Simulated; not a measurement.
**C6H10BFO2: one molecule under many settings**

Aim: run C6H10BFO2 under a spread of inputs, and see what each costs and gives.

Method: the settings change from run to run; program: unnamed code, Gaussian basis.

**1. The relaxed structure**

The structure was relaxed beforehand with PBE0-D4 in a triple-zeta def2 set.

20 atoms, charge 0, spin multiplicity 1.

Atoms are counted from 1 here; the program's logs count them from 0.

Bond lengths: C1–C2 1.486 Å, C1–H11 1.093 Å, C1–H12 1.088 Å, C1–H13 1.092 Å, C2–C3 1.389 Å, C2–O10 1.277 Å, C3–C4 1.389 Å, C3–H14 1.079 Å, C4–C5 1.486 Å, C4–O6 1.277 Å, C5–H15 1.088 Å, C5–H16 1.093 Å, C5–H17 1.092 Å, O6–B7 1.530 Å, B7–C8 1.582 Å, B7–F9 1.382 Å, B7–O10 1.530 Å, C8–H18 1.093 Å and more. Angles: C2–C1–H11 108.8°, C2–C1–H12 112.1°, C2–C1–H13 109.3°, H11–C1–H12 109.5°, H11–C1–H13 107.1°, H12–C1–H13 109.9°, C1–C2–C3 122.3°, C1–C2–O10 115.6°, C3–C2–O10 122.1°, C2–C3–C4 118.5°, C2–C3–H14 120.6°, C4–C3–H14 120.6°, C3–C4–C5 122.3°, C3–C4–O6 122.1°, C5–C4–O6 115.6°, C4–C5–H15 112.1°, C4–C5–H16 108.8°, C4–C5–H17 109.3° and more.

As a file:

```xyz
20

C     1.40270   -2.12358   -1.25791
C     0.66782   -0.97447   -0.66773
C    -0.68233   -0.75365   -0.90862
C    -1.33125    0.23945   -0.18583
C    -2.80398    0.43069   -0.24365
O    -0.70339    1.02574    0.60052
B     0.82160    1.13970    0.56059
C     1.39042    1.50932    1.98948
F     1.11212    2.02378   -0.46072
O     1.35071   -0.22142    0.10525
H     2.19440   -1.73995   -1.90676
H     0.74807   -2.77729   -1.83102
H     1.88824   -2.69044   -0.46066
H    -1.23871   -1.41242   -1.55725
H    -3.29096   -0.32407   -0.85808
H    -3.01495    1.42353   -0.64949
H    -3.21207    0.40505    0.76905
H     2.48096    1.58197    1.96216
H     1.12417    0.76921    2.74917
H     1.00473    2.47817    2.31791
```

**2. LC-wPBE/def2-SVPD**

This run has high accuracy.

File in.yaml:

```yaml
crystal:
  periodic: [false, false, false]
  atoms:
    - {symbol: C, position_ang: [1.402697, -2.123583, -1.257914]}
    - {symbol: C, position_ang: [0.667823, -0.974473, -0.667726]}
    - {symbol: C, position_ang: [-0.682333, -0.753654, -0.908621]}
    - {symbol: C, position_ang: [-1.331245, 0.239446, -0.185828]}
    - {symbol: C, position_ang: [-2.803979, 0.430686, -0.243645]}
    - {symbol: O, position_ang: [-0.703393, 1.025744, 0.600522]}
    - {symbol: B, position_ang: [0.821598, 1.139701, 0.560594]}
    - {symbol: C, position_ang: [1.390423, 1.509316, 1.989475]}
    - {symbol: F, position_ang: [1.112117, 2.023775, -0.460725]}
    - {symbol: O, position_ang: [1.350707, -0.221421, 0.105246]}
    - {symbol: H, position_ang: [2.194401, -1.739950, -1.906761]}
    - {symbol: H, position_ang: [0.748074, -2.777285, -1.831025]}
    - {symbol: H, position_ang: [1.888245, -2.690439, -0.460663]}
    - {symbol: H, position_ang: [-1.238712, -1.412424, -1.557253]}
    - {symbol: H, position_ang: [-3.290965, -0.324069, -0.858077]}
    - {symbol: H, position_ang: [-3.014947, 1.423534, -0.649486]}
    - {symbol: H, position_ang: [-3.212068, 0.405052, 0.769048]}
    - {symbol: H, position_ang: [2.480960, 1.581969, 1.962161]}
    - {symbol: H, position_ang: [1.124168, 0.769205, 2.749168]}
    - {symbol: H, position_ang: [1.004731, 2.478169, 2.317911]}
basis:
  gaussian: {orbitals: def2-SVPD}
hamiltonian: {xc: {name: LC-wPBE}}
accuracy: high
```

Launch:

```
dft run in.yaml --threads 4 --pin off --events-out ev --progress --plain --max-ram 66560MiB --backend cuda --devices 0, --max-vram 37GiB
```

What it wrote:

```text
Functional definition: LC-wPBE
  name "LC-wPBE"
  cite "Vydrov & Scuseria, J. Chem. Phys. 125, 234109 (2006) doi:10.1063/1.2409292"
  cite "Heyd & Scuseria, J. Chem. Phys. 120, 7274 (2004) doi:10.1063/1.1668634"
  cite "Ernzerhof & Perdew, J. Chem. Phys. 109, 3313 (1998) doi:10.1063/1.476928"
  cite "Perdew, Burke & Ernzerhof, Phys. Rev. Lett. 77, 3865 (1996) doi:10.1103/PhysRevLett.77.3865"
  parent pbe
  parameter omega = 0.4/bohr
  exchange = pbe_x_sr(omega) + exact_x_lr(omega)
  correlation = pbe_c
5806 factors; integrals over basis functions are off by at most 5.0e-9 eV
1342 factors; integrals over basis functions are off by at most 2.3e-9 eV
mean field evaluation 1: about -13850.0455 eV, gradient 6.5e1 eV
mean field evaluation 2: about -13852.4737 eV, gradient 6.1e1 eV
mean field evaluation 4: about -13858.3750 eV, gradient 2.9e0 eV
mean field evaluation 8: about -13858.3962 eV, gradient 7.3e-2 eV
mean field evaluation 16: about -13858.3962 eV, gradient 1.3e-4 eV
mean field -13858.39619854 eV, -509.2866667380 hartree, gradient 4.1e-8 eV, S^2 0.000000; 0 other end points of the search recorded, 0 dependent functions left out
reference -13858.39619854 eV, -509.2866667380 hartree; 38, 38 occupied and 251, 251 virtual orbitals, 5806 factors
Total energy: -13858.39619854 eV, -509.2866667380 hartree
```

Run time: 9.5 s. Hardware: 1 × H100 (card shared with other runs) with 4 threads of AMD EPYC 7R13, shared host; peak host memory 1.4 GiB.

**3. SVWN5/STO-3G**

Options: atoms shaken by 0.03 Å, the search for lower states set to off.

File in.yaml:

```yaml
crystal:
  periodic: [false, false, false]
  atoms:
    - {symbol: C, position_ang: [1.388012, -2.137138, -1.274416]}
    - {symbol: C, position_ang: [0.641198, -1.009580, -0.657520]}
    - {symbol: C, position_ang: [-0.708092, -0.724504, -0.863176]}
    - {symbol: C, position_ang: [-1.331759, 0.214673, -0.197272]}
    - {symbol: C, position_ang: [-2.795500, 0.431231, -0.216723]}
    - {symbol: O, position_ang: [-0.695168, 1.000847, 0.583400]}
    - {symbol: B, position_ang: [0.822538, 1.160022, 0.590433]}
    - {symbol: C, position_ang: [1.412736, 1.463895, 1.987988]}
    - {symbol: F, position_ang: [1.080497, 2.060738, -0.469771]}
    - {symbol: O, position_ang: [1.302066, -0.208353, 0.109756]}
    - {symbol: H, position_ang: [2.203424, -1.711209, -1.923919]}
    - {symbol: H, position_ang: [0.727698, -2.790356, -1.785472]}
    - {symbol: H, position_ang: [1.883189, -2.693247, -0.407897]}
    - {symbol: H, position_ang: [-1.209708, -1.412230, -1.553171]}
    - {symbol: H, position_ang: [-3.311426, -0.338942, -0.795153]}
    - {symbol: H, position_ang: [-3.027256, 1.373176, -0.651457]}
    - {symbol: H, position_ang: [-3.251129, 0.465950, 0.818565]}
    - {symbol: H, position_ang: [2.471922, 1.549746, 1.998315]}
    - {symbol: H, position_ang: [1.101081, 0.777577, 2.720959]}
    - {symbol: H, position_ang: [0.957977, 2.501985, 2.326004]}
basis:
  gaussian: {orbitals: STO-3G}
hamiltonian: {xc: {name: SVWN5}}
scf: {lower_state_search: off}
output: {forces: true}
```

Launch:

```
dft run in.yaml --threads 4 --pin off --events-out ev --progress --plain --max-ram 66560MiB --backend cpu
```

What it wrote, cut to the lines that bear on the results:

```text
Functional definition: SVWN5
  name "SVWN5"
  cite "Dirac, Proc. Camb. Phil. Soc. 26, 376 (1930) doi:10.1017/S0305004100016108"
  cite "Slater, Phys. Rev. 81, 385 (1951) doi:10.1103/PhysRev.81.385"
  cite "Vosko, Wilk & Nusair, Can. J. Phys. 58, 1200 (1980) doi:10.1139/p80-159"
[...]
864 factors; integrals over basis functions are off by at most 8.2e-5 eV
[...]
mean field -13579.98192889 eV, -499.0551310442 hartree, gradient 7.0e-6 eV, S^2 0.000000; 0 other end points of the search recorded, 0 dependent functions left out
[...]
reference -13579.98196174 eV, -499.0551322515 hartree; 38, 38 occupied and 22, 22 virtual orbitals, 864 factors
Total energy: -13579.98196174 eV, -499.0551322515 hartree
Atom 0 at     1.388012    -2.137138    -1.274416 Å, force     2.631334     0.001276     1.654978 eV/Å
[...]
Atom 12 at     1.883189    -2.693247    -0.407897 Å, force    -0.386559     0.431415    -1.236843 eV/Å
Atom 13 at    -1.209708    -1.412230    -1.553171 Å, force    -0.392656     0.180588     0.127069 eV/Å
Atom 14 at    -3.311426    -0.338942    -0.795153 Å, force    -0.069473    -0.291959    -0.126985 eV/Å
Atom 15 at    -3.027256     1.373176    -0.651457 Å, force    -0.295483     1.642342    -0.829807 eV/Å
Atom 16 at    -3.251129     0.465950     0.818565 Å, force     0.682614    -0.206916    -0.837417 eV/Å
Atom 17 at     2.471922     1.549746     1.998315 Å, force     1.535408     0.123897    -0.009439 eV/Å
Atom 18 at     1.101081     0.777577     2.720959 Å, force    -0.462831    -1.520074     1.519145 eV/Å
Atom 19 at     0.957977     2.501985     2.326004 Å, force     1.223466    -2.183371    -0.624655 eV/Å
Dipole moment:    -0.325093    -0.561827    -0.277860 e Å
Checks for a lower state left out: stability, starts, cluster_reference, orbital_swaps, neighbouring_geometries, increment
```

Run time: 0.85 s. Hardware: 4 threads of AMD EPYC 7R13, shared host.

Largest force 7.507 eV/Å, dipole 3.39 D.

**4. PBE0/pcseg-2**

This run has density fitting with cc-pVTZ-jkfit, the search for lower states set to off.

File in.yaml:

```yaml
crystal:
  periodic: [false, false, false]
  atoms:
    - {symbol: C, position_ang: [1.402697, -2.123583, -1.257914]}
    - {symbol: C, position_ang: [0.667823, -0.974473, -0.667726]}
    - {symbol: C, position_ang: [-0.682333, -0.753654, -0.908621]}
    - {symbol: C, position_ang: [-1.331245, 0.239446, -0.185828]}
    - {symbol: C, position_ang: [-2.803979, 0.430686, -0.243645]}
    - {symbol: O, position_ang: [-0.703393, 1.025744, 0.600522]}
    - {symbol: B, position_ang: [0.821598, 1.139701, 0.560594]}
    - {symbol: C, position_ang: [1.390423, 1.509316, 1.989475]}
    - {symbol: F, position_ang: [1.112117, 2.023775, -0.460725]}
    - {symbol: O, position_ang: [1.350707, -0.221421, 0.105246]}
    - {symbol: H, position_ang: [2.194401, -1.739950, -1.906761]}
    - {symbol: H, position_ang: [0.748074, -2.777285, -1.831025]}
    - {symbol: H, position_ang: [1.888245, -2.690439, -0.460663]}
    - {symbol: H, position_ang: [-1.238712, -1.412424, -1.557253]}
    - {symbol: H, position_ang: [-3.290965, -0.324069, -0.858077]}
    - {symbol: H, position_ang: [-3.014947, 1.423534, -0.649486]}
    - {symbol: H, position_ang: [-3.212068, 0.405052, 0.769048]}
    - {symbol: H, position_ang: [2.480960, 1.581969, 1.962161]}
    - {symbol: H, position_ang: [1.124168, 0.769205, 2.749168]}
    - {symbol: H, position_ang: [1.004731, 2.478169, 2.317911]}
basis:
  gaussian: {orbitals: pcseg-2, fitting: {mean_field: cc-pVTZ-jkfit}}
hamiltonian: {xc: {name: PBE0}}
scf: {lower_state_search: off}
```

Launch:

```
dft run in.yaml --threads 4 --pin off --events-out ev --progress --plain --max-ram 66560MiB --backend cuda --devices 0, --max-vram 37GiB
```

What it wrote, cut to the lines that bear on the results:

```text
Functional definition: PBE0
  name "PBE0"
  cite "Adamo & Barone, J. Chem. Phys. 110, 6158 (1999) doi:10.1063/1.478522"
  cite "Perdew, Burke & Ernzerhof, Phys. Rev. Lett. 77, 3865 (1996) doi:10.1103/PhysRevLett.77.3865"
  parent pbe
[...]
1090 factors; integrals over basis functions are off by at most 7.9e-1 eV
[...]
mean field -13865.97369967 eV, -509.5651347684 hartree, gradient 4.7e-6 eV, S^2 0.000000; 0 other end points of the search recorded, 0 dependent functions left out
reference -13865.97375232 eV, -509.5651367031 hartree; 38, 38 occupied and 402, 402 virtual orbitals, 1090 factors
Total energy: -13865.97375232 eV, -509.5651367031 hartree
Checks for a lower state left out: stability, starts, cluster_reference, orbital_swaps, neighbouring_geometries, increment
```

Wall time 3.8 s (1 × H100 (card shared with other runs) with 4 threads of AMD EPYC 7R13, shared host).

**5. B2GP-PLYP/cc-pVTZ**

Options: relativity set to scalar, the search for lower states set to off.

in.yaml, as its differences from that of step 4:

```diff
@@ -24,4 +24,4 @@
 basis:
-  gaussian: {orbitals: pcseg-2, fitting: {mean_field: cc-pVTZ-jkfit}}
-hamiltonian: {xc: {name: PBE0}}
+  gaussian: {orbitals: cc-pVTZ}
+hamiltonian: {xc: {name: B2GP-PLYP}, pseudopotentials: {relativity: scalar}}
 scf: {lower_state_search: off}
```

Same command.

What it wrote, cut to the lines that bear on the results:

```text
Functional definition: B2GP-PLYP
  name "B2GP-PLYP"
  cite "Karton, Tarnopolsky, Lamère, Schatz & Martin, J. Phys. Chem. A 112, 12868 (2008) doi:10.1021/jp801805p"
  cite "Becke, Phys. Rev. A 38, 3098 (1988) doi:10.1103/PhysRevA.38.3098"
  cite "Lee, Yang & Parr, Phys. Rev. B 37, 785 (1988) doi:10.1103/PhysRevB.37.785"
[...]
2555 factors; integrals over basis functions are off by at most 1.1e-3 eV
[...]
mean field -13855.29054350 eV, -509.1725360205 hartree, gradient 5.3e-6 eV, S^2 0.000000; 0 other end points of the search recorded, 0 dependent functions left out
10 core orbitals not correlated: weight in the atoms' cores, before any rotation towards them, 1.000 or more for the frozen orbitals, at most 0.000 for the correlated occupied ones
reference -13855.29070259 eV, -509.1725418669 hartree; 28, 28 occupied and 402, 402 virtual orbitals, 2555 factors
second order -56.42492051 eV of doubles, -0.00000000 eV of singles
Total energy: -13875.60367398 eV, -509.9190297967 hartree
Relativity: scalar
Checks for a lower state left out: stability, starts, cluster_reference, orbital_swaps, neighbouring_geometries, increment
```

It took 4.3 s on 1 × H100 (card shared with other runs) with 4 threads of AMD EPYC 7R13, shared host; peak host memory 2.1 GiB.

**6. wB97X-V/STO-3G**

in.yaml, as its differences from that of step 5:

```diff
@@ -24,4 +24,4 @@
 basis:
-  gaussian: {orbitals: cc-pVTZ}
-hamiltonian: {xc: {name: B2GP-PLYP}, pseudopotentials: {relativity: scalar}}
-scf: {lower_state_search: off}
+  gaussian: {orbitals: STO-3G}
+hamiltonian: {xc: {name: wB97X-V}}
+output: {forces: true}
```

Launch:

```
dft run in.yaml --threads 4 --pin off --events-out ev --progress --plain --max-ram 66560MiB --backend cpu
```

What it wrote, cut to the lines that bear on the results:

```text
Functional definition: wB97X-V
  name "wB97X-V"
  cite "Mardirossian & Head-Gordon, Phys. Chem. Chem. Phys. 16, 9904 (2014) doi:10.1039/C3CP54374A"
  cite "Becke, J. Chem. Phys. 107, 8554 (1997) doi:10.1063/1.475007"
  cite "Vydrov & Van Voorhis, J. Chem. Phys. 133, 244103 (2010) doi:10.1063/1.3521275"
[...]
      + integral(e_c_pw_opposite_spin*poly(b97_u_opposite, cos0, cos1)) + vv10(b, c)
863 factors; integrals over basis functions are off by at most 8.2e-5 eV
303 factors; integrals over basis functions are off by at most 1.6e-6 eV
[...]
mean field -13692.32541760 eV, -503.1836781054 hartree, gradient 4.8e-5 eV, S^2 0.000000; 0 other end points of the search recorded, 0 dependent functions left out
[...]
reference -13692.32541596 eV, -503.1836780451 hartree; 38, 38 occupied and 22, 22 virtual orbitals, 863 factors
Total energy: -13692.32541596 eV, -503.1836780451 hartree
[...]
Atom 10 at     2.194401    -1.739950    -1.906761 Å, force     0.221764     0.020827    -0.272384 eV/Å
Atom 11 at     0.748074    -2.777285    -1.831025 Å, force    -0.222585    -0.186016    -0.158638 eV/Å
Atom 12 at     1.888245    -2.690439    -0.460663 Å, force     0.127189    -0.276261     0.197922 eV/Å
Atom 13 at    -1.238712    -1.412424    -1.557253 Å, force    -0.190954    -0.222545    -0.231411 eV/Å
Atom 14 at    -3.290965    -0.324069    -0.858077 Å, force    -0.122104    -0.246173    -0.182975 eV/Å
Atom 15 at    -3.014947     1.423534    -0.649486 Å, force    -0.163319     0.254875    -0.179244 eV/Å
Atom 16 at    -3.212068     0.405052     0.769048 Å, force    -0.219220    -0.066141     0.280670 eV/Å
Atom 17 at     2.480960     1.581969     1.962161 Å, force     0.141785     0.003216     0.039005 eV/Å
Atom 18 at     1.124168     0.769205     2.749168 Å, force     0.003649    -0.059727     0.165172 eV/Å
Atom 19 at     1.004731     2.478169     2.317911 Å, force    -0.040859     0.114150     0.083159 eV/Å
Dipole moment:    -0.445006    -0.610072    -0.309138 e Å
```

Wall time 4.2 s (4 threads of AMD EPYC 7R13, shared host).

Largest force 3.225 eV/Å, dipole 3.92 D.

**7. RPA/def2-SVP**

Options: charge -1, multiplicity 2, density fitting with cc-pVTZ-jkfit, relativity set to none, the search for lower states set to full.

in.yaml, as its differences from that of step 6:

```diff
@@ -24,4 +24,7 @@
 basis:
-  gaussian: {orbitals: STO-3G}
-hamiltonian: {xc: {name: wB97X-V}}
-output: {forces: true}
+  gaussian: {orbitals: def2-SVP, fitting: {mean_field: cc-pVTZ-jkfit}}
+total_charge: -1
+magnetization: {spin_polarized: true, initial_magnetization: 1}
+hamiltonian: {xc: {name: HF}, pseudopotentials: {relativity: none}}
+correlation: {method: rpa}
+scf: {lower_state_search: full}
```

The command is unchanged.

What it wrote, cut to the lines that bear on the results:

```text
Functional definition: HF
  name "HF"
  cite "Fock, Z. Phys. 61, 126 (1930) doi:10.1007/BF01340294"
  parent pbe
[...]
1090 factors; integrals over basis functions are off by at most 1.3e-1 eV
[...]
mean field -13786.16615824 eV, -506.6322617162 hartree, gradient 2.7e-6 eV, S^2 0.912299; 6 other end points of the search recorded, 0 dependent functions left out
10 core orbitals not correlated: weight in the atoms' cores, before any rotation towards them, 1.000 or more for the frozen orbitals, at most 0.000 for the correlated occupied ones
reference -13786.16615824 eV, -506.6322617162 hartree; 29, 28 occupied and 151, 152 virtual orbitals, 1090 factors
Total energy: -13830.52619898 eV, -508.2624631453 hartree
```

Run time: 16 s. Hardware: 4 threads of AMD EPYC 7R13, shared host.

⟨S²⟩ 0.912. The spin excess of 0.16 shows a contaminated determinant.

**8. PBE0/def2-SVP**

in.yaml, as its differences from that of step 7:

```diff
@@ -24,7 +24,4 @@
 basis:
-  gaussian: {orbitals: def2-SVP, fitting: {mean_field: cc-pVTZ-jkfit}}
-total_charge: -1
-magnetization: {spin_polarized: true, initial_magnetization: 1}
-hamiltonian: {xc: {name: HF}, pseudopotentials: {relativity: none}}
-correlation: {method: rpa}
-scf: {lower_state_search: full}
+  gaussian: {orbitals: def2-SVP}
+hamiltonian: {xc: {name: PBE0}}
+output: {forces: true}
```

The command is unchanged.

What it wrote, cut to the lines that bear on the results:

```text
Functional definition: PBE0
  name "PBE0"
  cite "Adamo & Barone, J. Chem. Phys. 110, 6158 (1999) doi:10.1063/1.478522"
  cite "Perdew, Burke & Ernzerhof, Phys. Rev. Lett. 77, 3865 (1996) doi:10.1103/PhysRevLett.77.3865"
  parent pbe
[...]
1923 factors; integrals over basis functions are off by at most 1.3e-3 eV
[...]
mean field -13850.62175625 eV, -509.0009612535 hartree, gradient 2.9e-5 eV, S^2 0.000000; 0 other end points of the search recorded, 0 dependent functions left out
[...]
reference -13850.62179297 eV, -509.0009626029 hartree; 38, 38 occupied and 152, 152 virtual orbitals, 1923 factors
Total energy: -13850.62179297 eV, -509.0009626029 hartree
Atom 0 at     1.402697    -2.123583    -1.257914 Å, force    -0.122441     0.099243     0.032059 eV/Å
Atom 1 at     0.667823    -0.974473    -0.667726 Å, force     0.284260    -0.065560     0.035839 eV/Å
[...]
Atom 10 at     2.194401    -1.739950    -1.906761 Å, force     0.213064     0.091948    -0.157630 eV/Å
Atom 11 at     0.748074    -2.777285    -1.831025 Å, force    -0.152782    -0.186997    -0.157960 eV/Å
Atom 12 at     1.888245    -2.690439    -0.460663 Å, force     0.138319    -0.139618     0.205434 eV/Å
Atom 13 at    -1.238712    -1.412424    -1.557253 Å, force    -0.175014    -0.206325    -0.206211 eV/Å
Atom 14 at    -3.290965    -0.324069    -0.858077 Å, force    -0.150859    -0.187564    -0.158358 eV/Å
Atom 15 at    -3.014947     1.423534    -0.649486 Å, force    -0.060569     0.258148    -0.091304 eV/Å
Atom 16 at    -3.212068     0.405052     0.769048 Å, force    -0.104852     0.007820     0.263581 eV/Å
Atom 17 at     2.480960     1.581969     1.962161 Å, force     0.277588     0.013111    -0.019190 eV/Å
Atom 18 at     1.124168     0.769205     2.749168 Å, force    -0.066789    -0.185625     0.190196 eV/Å
Atom 19 at     1.004731     2.478169     2.317911 Å, force    -0.106751     0.246457     0.073504 eV/Å
Dipole moment:    -0.603159    -0.854427    -0.349747 e Å
```

Wall time 3.7 s (4 threads of AMD EPYC 7R13, shared host).

Largest force 0.340 eV/Å, dipole 5.30 D.

(Part 1 of 2 ends here.)
